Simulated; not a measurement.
# NaHF2: relaxation and properties, part 2 of 4

The task, for NaHF2: find the equilibrium cell, compute bands, density of states and charges and see how the gap depends on the functional.

DFT PBE+D3(BJ), scalar-relativistic, plane waves, PAW. The steps go on from the part before. Steps at another level of theory say so in their titles or inputs.

### Step 4. Bands, states and charges

Input file input.yaml:

```yaml
crystal:
  lattice:
    - [1.7367649141, 1.0027216907, 4.6088801875]
    - [-1.7367649141, 1.0027216907, 4.6088801875]
    - [0.0, -2.0054433813, 4.6088801875]
  atoms:
    - { symbol: Na, position: [0.0, 0.0, 0.0] }
    - { symbol: H, position: [0.5, 0.5, 0.5] }
    - { symbol: F, position: [0.4172854821, 0.4172854821, 0.4172854821] }
    - { symbol: F, position: [0.5827145179, 0.5827145179, 0.5827145179] }
basis:
  ecutwfc: 420
kpoints:
  mp_grid: { grid: [9, 9, 9] }
  band_path:
    path:
      - [[0.0, 0.0, 0.0], [0.5, 0.5, 0.5], [0.80177757, 0.19822243, 0.5]]
      - [[0.5, -0.19822243, 0.19822243], [0.5, 0.0, 0.0], [0.0, 0.0, 0.0], [0.34911122, -0.34911122, 0.0]]
      - [[0.65088878, 0.0, 0.34911122], [0.5, 0.0, 0.5], [0.0, 0.0, 0.0]]
    npoints: 14
hamiltonian:
  xc: pbe
  dispersion: d3bj
scf:
  occupations: { method: gaussian, width: 0.02 }
  n_extra_bands: 10
output:
  forces: true
  stress: true
  eigenvalues: true
  populations: true
  dos: { projected: true, de: 0.02, nscf_kmesh: { grid: [14, 14, 14] } }
  bader: true
  write_density: true
  write_potential: true
  elf: true
  volumetric_format: npy
```

Command:

```sh
> dft run input.yaml --threads 1 --pin off --max-ram 2560MiB --backend cpu --events-out ev --progress --plain --runs-dir out
```

The log of the run:

```text
Warning: RAYON_NUM_THREADS=1 ignored (pool sized by the plan → 1); use --threads N
basis.fft_grid_basis auto: the FFT boxes are laid along the combinations [[1, -1, 0], [0, 1, 0], [0, -1, 1]] of the cell's own vectors, 3.474, 5.026 and 3.474 Å long. The dense box has 24×36×24 points. Along the cell's own vectors, as sized, it would have 36×36×36, 2.25 times as many. Of the 12 symmetry operations that the crystal satisfies within crystal.symmetry.tolerance (time reversal apart; of a slab, those that keep its plane) the dense box along the cell's own vectors carries 12, and the one as laid loses 8 of those. basis.fft_grid_basis: typed keeps the cell's own vectors: state it where this run's energies or levels are differenced outside the engine with another run's, or held beside a run that keeps those vectors. Those combinations have planes normal to reciprocal vector 3, as the cell's own vectors have. Each planar average written beside output.write_density, output.write_potential has a row for each plane of the box: 24. The volumetric files lie along those combinations, not along the cell's own vectors: a cube or XSF file states them, and fields.json those of NumPy files.
scf.n_extra_bands = 10 over 12 filled bands (N_el = 24.0): the run solves 22 bands
Engine: dft, x86_64-unknown-linux-gnu
Pseudopotentials: kind: paw
Pseudopotential: Na, paw, valence charge 9, recommended cutoff 420 eV (normal), Na.paw
Pseudopotential: H, paw, valence charge 1, recommended cutoff 420 eV (normal), H.paw
Pseudopotential: F, paw, valence charge 7, recommended cutoff 420 eV (normal), F.paw
Functional definition: PBE
  parameter kappa = 0.804
  parameter beta = 0.06672455060314922
  exchange = pbe_x(kappa = kappa, mu = beta*pi^2/3)
  correlation = pbe_c(beta = beta)
Crystal: 4 atoms, lattice volume = 48.158 Å³
Basis set: ecut = 420 eV, 957 PW (Γ), FFT grids on a1−a2, a2, −a2+a3, exchange–correlation on 48×72×48 points (8 copies of the dense FFT grid, shifted against one another)
Bands: 22, of which v1, the nominal top of the filled ones, is band 12 counted from 1 (11 counted from 0)
Symmetry: 12 space group operations
Space group: R-3m (ITA 166), of the structure as read, at distance tolerance 3.6e-5 Å
k-points: 85 of 729
Non-local potential: Na, projectors of the file, l = 0: 3, l = 1: 2, l = 2: 1
Non-local potential: H, projectors of the file, l = 0: 2, l = 1: 1
Non-local potential: F, projectors of the file, l = 0: 2, l = 1: 2, l = 2: 1
PAW form: soft (Blöchl's): semilocal exchange-correlation on the pseudo side does not see the compensation charge
PAW one-centre angular grid: Na, 110 points (default); XC on 64 Gauss nodes
PAW one-centre angular grid: H, 110 points (default); XC on 64 Gauss nodes
PAW one-centre angular grid: F, 110 points (default); XC on 64 Gauss nodes
Initial density: superposition of atomic densities (neutral atoms: chi_scale 0, normalization atom), corrected by the library's trained network
Initial wavefunctions: pseudopotential atomic-orbital guess
Functional: x = pbe(κ = 0.804, μ = 0.2195149727645171), c = pbe(β = 0.06672455060314922)
SCF iter   1: F=—  HF=-3122.798137 eV  |F-HF|=—  |Δ(HF+E_count)|=         —  Δρ=1.25e-3  dr2=2.08e-4  ethr=1.77e-3  ⟨swp⟩=6.0  Hψ=8183  notcnv=0  defer=67
preconditioner: auto → none  [insulator: Δε(μ)=6.940 eV  Ē_g=26.635 eV  σ=0.020 eV  W_gap=1.00  n_scr=14 (ndim 8)  ℏωp=25.1 eV  f_vac=0.263  D(μ)=0.00/eV (n_scr^D=0)  ε∞_Penn≈1.9]
SCF iter   2: F=—  HF=-3122.799207 eV  |F-HF|=—  |Δ(HF+E_count)|=   1.07e-3  Δρ=6.95e-4  dr2=6.14e-5  ethr=8.68e-7  ⟨swp⟩=2.0  Hψ=4171  notcnv=0  defer=246
SCF iter   3: F=—  HF=-3122.799433 eV  |F-HF|=—  |Δ(HF+E_count)|=   2.26e-4  Δρ=2.66e-4  dr2=1.26e-5  ethr=2.56e-7  ⟨swp⟩=2.0  Hψ=2775  notcnv=0  defer=246
SCF iter   4: F=—  HF=-3122.799470 eV  |F-HF|=—  |Δ(HF+E_count)|=   3.62e-5  Δρ=4.28e-5  dr2=6.55e-7  ethr=5.23e-8  ⟨swp⟩=2.0  Hψ=2599  notcnv=0  defer=246
iter 5 did not close the SCF: its close was put off for the readings that it lacked (scf_convergence_deferred on its scf_iter line)
SCF iter   5: F=-3122.799469 eV  HF=-3122.799469 eV  |F-HF|=7.31e-8  |Δ(HF+E_count)|=   2.56e-7  Δρ=1.86e-5  dr2=8.63e-8  ethr=2.73e-9  ⟨swp⟩=2.2  Hψ=2085  notcnv=0  defer=246
SCF iter   6: F=-3122.799469 eV  HF=-3122.799469 eV  |F-HF|=3.35e-9  |Δ(HF+E_count)|=   9.77e-8  Δρ=3.03e-6  dr2=1.77e-9  ethr=3.60e-10  ⟨swp⟩=9.6  Hψ=10246  notcnv=0
SCF 1 converged in 6 iterations: F = -3122.799469 eV  dr2 = 1.77e-9
NSCF: frozen V_eff on 101 k-points
NSCF: frozen V_eff on 288 k-points
SCF converged after 6 iterations
Free energy (F): -3122.799469 eV
Harris-Foulkes:  -3122.799469 eV  (|F-HF|=3.35e-9)
Internal energy: -3122.799469 eV  (E = F + TS)
E sigma→0 (E₀):  -3122.799469 eV
Fermi energy:    1.714218 eV
--- Per-component energies (eV) ---
  E_band       = -340.553034
  E_kinetic    = 548.548857
  E_local      = -2678.495886  (includes V_loc(G=0)·N_el)
  E_nonlocal   = 263.643695
  E_hartree    = 982.858251
  E_xc         = -208.335059
  E_vxc        = -267.231561  (∫ρ·V_xc dr)
  E_paw        = -664.948966  (= ΣΔE_a)
  E_vpaw       = -172.738322  (= ΣTr[D̂ρ^β])
  E_aug_tail   = 0.003364  (compensation charges beyond the density's cutoff)
  E_ewald      = -1365.742038
  E_disp       = -0.331687  (pairwise vdW)
  E_smearing   = -0.000000  (= −TS)
  E_closure    = 0.000000  (closes the sum)
  Σ components = -3122.799469   (vs F -3122.799469, Δ=0.00e0)
--- Forces (eV/Å), atoms counted from 1 ---
  atom   1  Na    -0.00000000     0.00000000     0.00000000
  atom   2  H      0.00000000    -0.00000000     0.00000000
  atom   3  F     -0.00000000    -0.00000000    -0.00050443
  atom   4  F      0.00000000     0.00000000     0.00050443
  max |Σ_I F_I| component: 2.89e-19 eV/Å
--- Stress (GPa, compression-positive) ---
        0.037056       0.000000      -0.000000
        0.000000       0.037056      -0.000000
       -0.000000      -0.000000       0.005784
  P = ⅓ Tr σ = 0.0266 GPa (0.266 kbar)
--- Band table (eV; the first three rows and the last of 85) ---
  k-point 0: bands = ["-48.3108", "-22.2040", "-21.1722", "-20.2031", "-20.2031", "-19.9899", "-6.6570", "-2.2403", "-2.2403", "-1.9754", "-1.9754", "-1.9217", "5.1860", "11.4646", "12.6707", "15.6078", "17.3542", "17.3542", "19.3689", "19.3689", "20.1193", "21.4741"]
  k-point 1: bands = ["-48.3103", "-22.2065", "-21.1504", "-20.2051", "-20.1946", "-20.0126", "-6.6182", "-2.3911", "-2.2592", "-2.0627", "-1.9861", "-1.8898", "5.5169", "11.5565", "12.8185", "15.4391", "16.1579", "17.4092", "18.4319", "19.0955", "20.5809", "21.3259"]
  k-point 2: bands = ["-48.3090", "-22.2129", "-21.0907", "-20.2102", "-20.1754", "-20.0720", "-6.5180", "-2.7418", "-2.3072", "-2.1714", "-2.0138", "-1.9203", "6.3979", "11.7525", "13.2282", "14.1009", "15.5869", "16.8971", "17.5241", "18.6315", "19.5267", "22.1044"]
  k-point 84: bands = ["-48.3102", "-22.1766", "-21.1159", "-20.2051", "-20.1701", "-20.1389", "-6.0880", "-2.8207", "-2.5208", "-2.4560", "-1.8157", "-1.7711", "7.1780", "8.2964", "14.3296", "15.8388", "17.5384", "17.8777", "18.3762", "18.5931", "20.6885", "21.6983"]
--- Löwdin populations: 4 sites ---
  site symbol       q [e]
     0     Na      8.1933
     1      H      0.5595
     2      F      7.5830
     3      F      7.5830
  spilling = 0.003387 (of n_electrons = 24.000000)
--- Bader charges: 4 sites ---
  site symbol  charge [e]  shift [e]
     0     Na      0.8980     0.0006
     1      H      0.7159     0.0034
     2      F     -0.8070     0.0014
     3      F     -0.8070     0.0014
  estimated error of the sums over rays = 1.9e-4 e
```

Wall time 35 s (1 thread of Intel Xeon Platinum 8488C (Sapphire Rapids), shared host); peak memory 0.48 GiB.

Site by site:

```tsv
atom	Löwdin electrons	Bader charge (e)	Bader volume (Å³)
Na1	8.19	+0.90	8.5
H2	0.56	+0.72	1.1
F3	7.58	-0.81	18.9
F4	7.58	-0.81	18.9
```

From bands.tsv, the levels nearest the gap at the path's corners, in eV from the valence-band top:

| point | band 9 | band 10 | band 11 | band 12 | band 13 | band 14 |
| --- | --- | --- | --- | --- | --- | --- |
| Γ | -0.49 | -0.22 | -0.22 | -0.17 | 6.94 | 13.22 |
| T | -0.69 | -0.69 | 0.00 | 0.00 | 8.71 | 9.79 |
| H2 | -1.10 | -0.84 | -0.31 | -0.30 | 12.43 | 12.72 |
| H0 | -1.10 | -0.84 | -0.31 | -0.30 | 12.43 | 12.72 |
| L | -0.65 | -0.51 | -0.35 | -0.31 | 11.09 | 11.84 |
| Γ | -0.49 | -0.22 | -0.22 | -0.17 | 6.94 | 13.22 |
| S0 | -1.16 | -0.60 | -0.54 | -0.23 | 12.53 | 12.54 |
| S2 | -1.16 | -0.60 | -0.54 | -0.23 | 12.53 | 12.54 |
| F | -0.82 | -0.80 | -0.52 | -0.12 | 12.01 | 12.14 |
| Γ | -0.49 | -0.22 | -0.22 | -0.17 | 6.94 | 13.22 |

Highest filled and lowest empty level along the path:

```
distance (1/Å)  highest filled (eV)  lowest empty (eV)
          0.00                -0.17               6.94
          0.19                -0.16               7.17
          0.39                -0.07               7.77
          0.58                -0.01               8.52
          0.84                -0.01               8.81
          1.15                -0.06               9.62
          1.46                -0.17              10.98
          1.77                -0.30              12.43
          1.93                -0.30              12.29
          2.13                -0.29              11.65
          2.34                -0.29              11.20
          2.57                -0.31              10.88
          2.87                -0.24               9.22
          3.18                -0.15               7.75
          3.48                -0.16               6.97
          3.83                -0.12               7.36
          4.19                -0.15               8.94
          4.55                -0.22              11.05
          4.82                -0.23              12.53
          4.98                -0.19              12.27
          5.13                -0.15              12.10
          5.29                -0.12              12.02
          5.53                -0.12              11.04
          5.86                -0.14               9.07
          6.18                -0.18               7.55
          6.51                -0.17               6.94
```

Counts of states by energy window (eV from the valence-band top), total and by projection:

```
from  to  total  Na 3s  H 1s  F 2p
  -4  -3   0.00   0.00  0.00  0.00
  -3  -2   0.00   0.00  0.00  0.00
  -2  -1   1.85   0.07  0.00  1.77
  -1   0   8.11   0.03  0.00  8.02
   0   1   0.04   0.00  0.00  0.04
   1   2   0.00   0.00  0.00  0.00
   2   3   0.00   0.00  0.00  0.00
   3   4   0.00   0.00  0.00  0.00
   4   5   0.00   0.00  0.00  0.00
   5   6   0.00   0.00  0.00  0.00
   6   7   0.00   0.00  0.00  0.00
   7   8   0.13   0.09  0.01  0.01
   8   9   0.31   0.18  0.05  0.02
   9  10   0.43   0.22  0.08  0.03
  10  11   0.62   0.30  0.11  0.04
```

A further 14 or so states lie below the table's range.

The maps below are laid out on this run's own conventional cell (a, b, c = 3.474, 3.474, 13.827 Å).

Density in a lattice plane of the grid's cell (edges 3.47 and 13.83 Å, at 0.000 of the third edge), which holds Na and H and F.

Ten even steps from '0' (0.00 e/Å³) to '9' (20.75 e/Å³):
```
000000
000000
000000
000000
000000
000000
000000
400000
200000
000000
200000
400000
000000
000000
000000
000000
000000
000000
000000
910001
```
Columns run along the first of these edges and rows up along the second, over one cell in 6 and 20 even steps from the bottom left corner. Atoms in the plane (fractional): Na at (0.00, 0.00), H at (0.00, 0.50), F at (1.00, 0.42), F at (1.00, 0.58).

ELF in the same plane.

Ten even steps from ' ' (0.00) to '@' (0.83):
```
**....++....
    ==**==  
            
    ..::..  
    ==**==  
            
**==      ==
##@@--  --@@
@@%%--  --%%
%%::      ::
@@%%--  --%%
##@@--  --@@
**==      ==
            
    ==**==  
    ..::..  
            
    ==**==  
**....++....
..##      ##
```
Columns run along the first of these edges and rows up along the second, over one cell in 6 and 20 even steps from the bottom left corner. Atoms in the plane (fractional): Na at (0.00, 0.00), H at (0.00, 0.50), F at (1.00, 0.42), F at (1.00, 0.58).

Both are smooth fields of the valence electrons: close to the nuclei they are not physical.

Maxima of ELF outside the ion cores: 0.83 in the shell around F, 0.5 Å from F; 0.73 at H.

[end of part 2 of 4]
